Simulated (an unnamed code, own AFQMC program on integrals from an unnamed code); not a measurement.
# The aluminium atom (doublet): AFQMC on the coupled-cluster ladder, cc-pVTZ

Aim: compute the aluminium atom (doublet) with auxiliary-field quantum Monte Carlo on the same integrals as coupled cluster, and set the energies side by side.

Computed with the unnamed code, Gaussian basis, and an in-house AFQMC program on its integrals; all values are calculated. Level: cc-pVTZ, frozen cores.

To be run: Full CI; PBE (unrestricted); r2SCAN (unrestricted); PBE0 (unrestricted); B3LYP (unrestricted); CCSD(T) on UHF; wB97M-V (unrestricted); B2PLYP (unrestricted); Full CI; Full CI (quartet); Phaseless AFQMC, CISD trial on UHF; Phaseless AFQMC, single-determinant trial on UHF; Free-projection AFQMC, CISD trial on UHF.

### Step 1. The atom

A free atom, in its lowest state of this spin that the program finds.

1 atom, charge 0, spin multiplicity 2.

### Step 2. Full CI

in.yaml reads:

```yaml
crystal:
  periodic: [false, false, false]
  atoms:
    - {symbol: Al, position_ang: [0.000000, 0.000000, 0.000000]}
basis:
  gaussian: {orbitals: cc-pVTZ}
magnetization: {spin_polarized: false, initial_magnetization: 1}
correlation: {method: fci, electrons: outside_noble_gas}
```

On the command line:

```console
dft run in.yaml --threads 1 --pin off --events-out ev --progress --plain --max-ram 15360MiB --backend cuda --devices 0, --max-vram 18GiB
```

Standard output:

```text
Functional definition: HF
  name "HF"
  cite "Fock, Z. Phys. 61, 126 (1930) doi:10.1007/BF01340294"
  parent pbe
  exchange = exact_x
  correlation = 0
306 factors; integrals over basis functions are off by at most 3.4e-8 eV
mean field evaluation 1: about -6581.6137 eV, gradient 2.3e0 eV
mean field evaluation 2: about -6581.6137 eV, gradient 2.3e0 eV
mean field evaluation 4: about -6581.7579 eV, gradient 2.9e-1 eV
mean field evaluation 8: about -6581.7576 eV, gradient 4.8e-7 eV
mean field evaluation 16: about -6581.7576 eV, gradient 1.3e-3 eV
mean field evaluation 32: about -6581.7576 eV, gradient 1.7e-6 eV
mean field -6581.75760346 eV, -241.8751306515 hartree, gradient 1.7e-6 eV, S^2 0.750000; 3 other end points of the search recorded, 0 dependent functions left out
5 core orbitals not correlated: weight in the atoms' cores, before any rotation towards them, 1.000 or more for the frozen orbitals, at most 0.000 for the correlated occupied ones
reference -6581.75760346 eV, -241.8751306515 hartree; 2, 1 occupied and 27, 28 virtual orbitals, 306 factors
state -6583.29577616 eV, -241.9316574556 hartree
Total energy: -6583.29577616 eV, -241.9316574556 hartree
```

Wall time 2.2 s (1 × NVIDIA H100 80GB HBM3 with 1 thread of AMD EPYC 7R13 (Zen 3), shared host).

From the report: 1,499 determinants, symmetry B3u.

### Step 3. PBE (unrestricted)

in.yaml reads:

```yaml
crystal:
  periodic: [false, false, false]
  atoms:
    - {symbol: Al, position_ang: [0.000000, 0.000000, 0.000000]}
basis:
  gaussian: {orbitals: cc-pVTZ}
magnetization: {spin_polarized: true, initial_magnetization: 1}
hamiltonian: {xc: {name: PBE}}
output: {orbitals: {seedname: orbitals}}
```

On the command line:

```console
dft run in.yaml --threads 1 --pin off --events-out ev --progress --plain --max-ram 5120MiB --backend cpu
```

Standard output:

```text
Functional definition: PBE
  name "PBE"
  cite "Perdew, Burke & Ernzerhof, Phys. Rev. Lett. 77, 3865 (1996) doi:10.1103/PhysRevLett.77.3865"
  parent pbe
  parameter kappa = 0.804
  parameter beta = 0.06672455060314922
  exchange = pbe_x(kappa = kappa, mu = beta*pi^2/3)
  correlation = pbe_c(beta = beta)
273 factors; their error is unknown
mean field evaluation 1: about -6591.3456 eV, gradient 2.1e0 eV
mean field evaluation 2: about -6591.3983 eV, gradient 4.6e-1 eV
mean field evaluation 4: about -6591.4015 eV, gradient 7.2e-2 eV
mean field evaluation 8: about -6591.3956 eV, gradient 2.6e-4 eV
mean field evaluation 16: about -6591.3956 eV, gradient 9.2e-5 eV
mean field evaluation 32: about -6591.3956 eV, gradient 6.4e-2 eV
mean field -6591.39563837 eV, -242.2293219015 hartree, gradient 7.8e-6 eV, S^2 0.755246; 2 other end points of the search recorded, 0 dependent functions left out
reference -6591.39566333 eV, -242.2293228189 hartree; 7, 6 occupied and 27, 28 virtual orbitals, 273 factors
Total energy: -6591.39566333 eV, -242.2293228189 hartree
```

Run time: 0.52 s. Hardware: 1 thread of AMD EPYC 7R13 (Zen 3), shared host.

From the report: ⟨S²⟩ of the determinant 0.755 (pure doublet: 0.75).

### Step 4. r2SCAN (unrestricted)

Changes to in.yaml since step 3:

```diff
@@ -7,3 +7,2 @@
 magnetization: {spin_polarized: true, initial_magnetization: 1}
-hamiltonian: {xc: {name: PBE}}
-output: {orbitals: {seedname: orbitals}}
+hamiltonian: {xc: {name: r2SCAN}}
```

The command is unchanged.

Standard output:

```text
Functional definition: r2SCAN
  name "r2SCAN"
  cite "Furness, Kaplan, Ning, Perdew & Sun, J. Phys. Chem. Lett. 11, 8208 (2020) doi:10.1021/acs.jpclett.0c02405"
  cite "Furness, Kaplan, Ning, Perdew & Sun, J. Phys. Chem. Lett. 11, 9248 (2020) doi:10.1021/acs.jpclett.0c03077"
  parent r2scan
  parameter k0 = 0.174
  parameter k1 = 0.065
  parameter a1 = 4.9479
  exchange = r2scan_x(k0 = k0, k1 = k1, a1 = a1)
  correlation = r2scan_c
273 factors; their error is unknown
mean field evaluation 1: about -6594.1762 eV, gradient 2.0e0 eV
mean field evaluation 2: about -6594.2477 eV, gradient 4.8e-1 eV
mean field evaluation 4: about -6594.2521 eV, gradient 4.4e-2 eV
mean field evaluation 8: about -6594.2468 eV, gradient 7.3e-4 eV
mean field evaluation 16: about -6594.2468 eV, gradient 2.6e-2 eV
mean field -6594.24676532 eV, -242.3340988844 hartree, gradient 8.7e-6 eV, S^2 0.761994; 1 other end points of the search recorded, 0 dependent functions left out
reference -6594.24677767 eV, -242.3340993384 hartree; 7, 6 occupied and 27, 28 virtual orbitals, 273 factors
Total energy: -6594.24677767 eV, -242.3340993384 hartree
```

Run time: 1.1 s. Hardware: 1 thread of AMD EPYC 7R13 (Zen 3), shared host.

From the report: ⟨S²⟩ of the determinant 0.762 (pure doublet: 0.75).

### Step 5. PBE0 (unrestricted)

Changes to in.yaml since step 4:

```diff
@@ -7,2 +7,3 @@
 magnetization: {spin_polarized: true, initial_magnetization: 1}
-hamiltonian: {xc: {name: r2SCAN}}
+hamiltonian: {xc: {name: PBE0}}
+output: {orbitals: {seedname: orbitals}}
```

The command is unchanged.

Standard output:

```text
Functional definition: PBE0
  name "PBE0"
  cite "Adamo & Barone, J. Chem. Phys. 110, 6158 (1999) doi:10.1063/1.478522"
  cite "Perdew, Burke & Ernzerhof, Phys. Rev. Lett. 77, 3865 (1996) doi:10.1103/PhysRevLett.77.3865"
  parent pbe
  parameter a = 0.25
  parameter kappa = 0.804
  parameter beta = 0.06672455060314922
  exchange = (1 - a)*pbe_x(kappa = kappa, mu = beta*pi^2/3) + a*exact_x
  correlation = pbe_c(beta = beta)
285 factors; their error is unknown
mean field evaluation 1: about -6591.9475 eV, gradient 1.7e0 eV
mean field evaluation 2: about -6591.9938 eV, gradient 4.1e-1 eV
mean field evaluation 4: about -6592.0158 eV, gradient 8.1e-2 eV
mean field evaluation 8: about -6592.0159 eV, gradient 6.5e-4 eV
mean field -6592.01594835 eV, -242.2521178732 hartree, gradient 2.0e-5 eV, S^2 0.757125; 0 other end points of the search recorded, 0 dependent functions left out
reference -6592.01596713 eV, -242.2521185631 hartree; 7, 6 occupied and 27, 28 virtual orbitals, 285 factors
Total energy: -6592.01596713 eV, -242.2521185631 hartree
```

Wall time 0.31 s (1 thread of AMD EPYC 7R13 (Zen 3), shared host).

From the report: ⟨S²⟩ of the determinant 0.757 (pure doublet: 0.75).

### Step 6. B3LYP (unrestricted)

Changes to in.yaml since step 5:

```diff
@@ -7,3 +7,2 @@
 magnetization: {spin_polarized: true, initial_magnetization: 1}
-hamiltonian: {xc: {name: PBE0}}
-output: {orbitals: {seedname: orbitals}}
+hamiltonian: {xc: {name: B3LYP}}
```

The command is unchanged.

Standard output:

```text
Functional definition: B3LYP
  name "B3LYP"
  cite "Stephens, Devlin, Chabalowski & Frisch, J. Phys. Chem. 98, 11623 (1994) doi:10.1021/j100096a001"
  cite "Becke, Phys. Rev. A 38, 3098 (1988) doi:10.1103/PhysRevA.38.3098"
  cite "Lee, Yang & Parr, Phys. Rev. B 37, 785 (1988) doi:10.1103/PhysRevB.37.785"
  cite "Vosko, Wilk & Nusair, Can. J. Phys. 58, 1200 (1980) doi:10.1139/p80-159"
  parameter a0 = 0.2
  parameter ax = 0.72
  parameter ac = 0.81
  exchange = (1 - a0 - ax)*slater_x + ax*b88_x + a0*exact_x
  correlation = (1 - ac)*vwn_rpa_c + ac*lyp_c
285 factors; their error is unknown
mean field evaluation 1: about -6595.7001 eV, gradient 1.6e0 eV
mean field evaluation 2: about -6595.7385 eV, gradient 3.5e-1 eV
mean field evaluation 4: about -6595.7407 eV, gradient 4.6e-2 eV
mean field evaluation 8: about -6595.7544 eV, gradient 3.7e-4 eV
mean field evaluation 16: about -6595.7544 eV, gradient 2.1e-4 eV
mean field -6595.75441346 eV, -242.3895039316 hartree, gradient 1.7e-5 eV, S^2 0.754794; 1 other end points of the search recorded, 0 dependent functions left out
reference -6595.75455775 eV, -242.3895092341 hartree; 7, 6 occupied and 27, 28 virtual orbitals, 285 factors
Total energy: -6595.75455775 eV, -242.3895092341 hartree
```

Wall time 0.45 s (1 thread of AMD EPYC 7R13 (Zen 3), shared host).

From the report: ⟨S²⟩ of the determinant 0.755 (pure doublet: 0.75).

### Step 7. CCSD(T) on UHF

Changes to in.yaml since step 6:

```diff
@@ -7,2 +7,2 @@
 magnetization: {spin_polarized: true, initial_magnetization: 1}
-hamiltonian: {xc: {name: B3LYP}}
+correlation: {method: ccsd_t, electrons: outside_noble_gas, hamiltonian_folder: ham}
```

On the command line:

```console
dft run in.yaml --threads 1 --pin off --events-out ev --progress --plain --max-ram 15360MiB --backend cuda --devices 0, --max-vram 18GiB
```

Standard output:

```text
Functional definition: HF
  name "HF"
  cite "Fock, Z. Phys. 61, 126 (1930) doi:10.1007/BF01340294"
  parent pbe
  exchange = exact_x
  correlation = 0
217 factors; integrals over basis functions are off by at most 5.4e-5 eV
mean field evaluation 1: about -6581.6542 eV, gradient 2.9e0 eV
mean field evaluation 2: about -6581.6547 eV, gradient 2.9e0 eV
mean field evaluation 4: about -6581.8644 eV, gradient 2.3e-1 eV
mean field evaluation 8: about -6581.8641 eV, gradient 1.3e-6 eV
mean field evaluation 16: about -6581.8640 eV, gradient 7.3e-2 eV
mean field evaluation 32: about -6581.8641 eV, gradient 4.5e-5 eV
mean field evaluation 64: about -6581.8187 eV, gradient 1.4e0 eV
mean field -6581.86413534 eV, -241.8790456260 hartree, gradient 1.5e-6 eV, S^2 0.769626; 6 other end points of the search recorded, 0 dependent functions left out
5 core orbitals not correlated: weight in the atoms' cores, before any rotation towards them, 1.000 or more for the frozen orbitals, at most 0.000 for the correlated occupied ones
reference -6581.86413534 eV, -241.8790456260 hartree; 2, 1 occupied and 27, 28 virtual orbitals, 217 factors
second order -0.97555895 eV of doubles, -0.00000000 eV of singles
cycle   1  -1.22484529 eV  change   -2.5e-1 eV  update   6.0e-2
cycle   2  -1.37675796 eV  change   -1.5e-1 eV  update   2.8e-2
cycle   3  -1.38581478 eV  change   -9.1e-3 eV  update   5.9e-3
cycle   4  -1.38881054 eV  change   -3.0e-3 eV  update   1.3e-3
cycle   5  -1.38792798 eV  change    8.8e-4 eV  update   2.2e-4
cycle   6  -1.38824571 eV  change   -3.2e-4 eV  update   6.4e-5
cycle   7  -1.38815157 eV  change    9.4e-5 eV  update   1.9e-5
cycle   8  -1.38817811 eV  change   -2.7e-5 eV  update   5.4e-6
cycle   9  -1.38817658 eV  change    1.5e-6 eV  update   8.3e-7
perturbative correction -0.03111280 eV, -0.0011433744 hartree
Total energy: -6583.28342472 eV, -241.9312035489 hartree
```

Run time: 2.8 s. Hardware: 1 × NVIDIA H100 80GB HBM3 with 1 thread of AMD EPYC 7R13 (Zen 3), shared host.

From the report: ⟨S²⟩ of the determinant 0.770 (pure doublet: 0.75); correlation -1.4193 eV; T1 0.018; largest double amplitude 0.10.

This run also writes the integrals to the folder ham.

### Step 8. wB97M-V (unrestricted)

in.yaml reads:

```yaml
crystal:
  periodic: [false, false, false]
  atoms:
    - {symbol: Al, position_ang: [0.000000, 0.000000, 0.000000]}
basis:
  gaussian: {orbitals: cc-pVTZ}
magnetization: {spin_polarized: true, initial_magnetization: 1}
hamiltonian: {xc: {name: wB97M-V}}
output: {orbitals: {seedname: orbitals}}
```

On the command line:

```console
dft run in.yaml --threads 1 --pin off --events-out ev --progress --plain --max-ram 5120MiB --backend cpu
```

Standard output:

```text
Functional definition: wB97M-V
  name "wB97M-V"
  cite "Mardirossian & Head-Gordon, J. Chem. Phys. 144, 214110 (2016) doi:10.1063/1.4952647"
  cite "Becke, J. Chem. Phys. 107, 8554 (1997) doi:10.1063/1.475007"
  cite "Vydrov & Van Voorhis, J. Chem. Phys. 133, 244103 (2010) doi:10.1063/1.3521275"
  # Of w^i u^j: cxij and so on, Table III.
  parameter omega = 0.3/bohr
  parameter cx = 0.15
  parameter cx01 = 1.007
  parameter cx10 = 0.259
  parameter css00 = 0.443
  parameter css04 = -1.437
  parameter css10 = -4.535
  parameter css20 = -3.390
  parameter css43 = 4.278
  parameter cos00 = 1.000
  parameter cos10 = 1.358
  parameter cos20 = 2.924
  parameter cos21 = -8.812
  parameter cos60 = -1.390
  parameter cos61 = 9.142
  parameter b = 6.0
  parameter c = 0.01
  gx(w, u) = 1 - cx + cx01*u + cx10*w
  gss(w, u) = css00 + css04*u^4 + css10*w + css20*w^2 + css43*w^4*u^3
  gos(w, u) = cos00 + cos10*w + (cos20 + cos21*u)*w^2 + (cos60 + cos61*u)*w^6
  exchange = spin_sum(e_x_unif_sr(omega)*gx(b97_w, b97_u_x)) + cx*exact_x_sr(omega) + exact_x_lr(omega)
  correlation = spin_sum(e_c_pw_mod_same_spin*gss(b97_w, b97_u_same))
      + integral(e_c_pw_mod_opposite_spin*gos(b97_w_opposite, b97_u_opposite)) + vv10(b, c)
273 factors; their error is unknown
63 factors; integrals over basis functions are off by at most 1.6e-4 eV
mean field evaluation 1: about -6594.6761 eV, gradient 1.5e0 eV
mean field evaluation 2: about -6594.7107 eV, gradient 5.3e-1 eV
mean field evaluation 4: about -6594.7147 eV, gradient 3.1e-2 eV
mean field evaluation 8: about -6594.7236 eV, gradient 1.4e-3 eV
mean field -6594.72355021 eV, -242.3516204059 hartree, gradient 1.4e-5 eV, S^2 0.750959; 0 other end points of the search recorded, 0 dependent functions left out
reference -6594.72357523 eV, -242.3516213256 hartree; 7, 6 occupied and 27, 28 virtual orbitals, 273 factors
Total energy: -6594.72357523 eV, -242.3516213256 hartree
```

Run time: 1.2 s. Hardware: 1 thread of AMD EPYC 7R13 (Zen 3), shared host.

From the report: ⟨S²⟩ of the determinant 0.751 (pure doublet: 0.75).

(Part 1 of 2 ends here.)
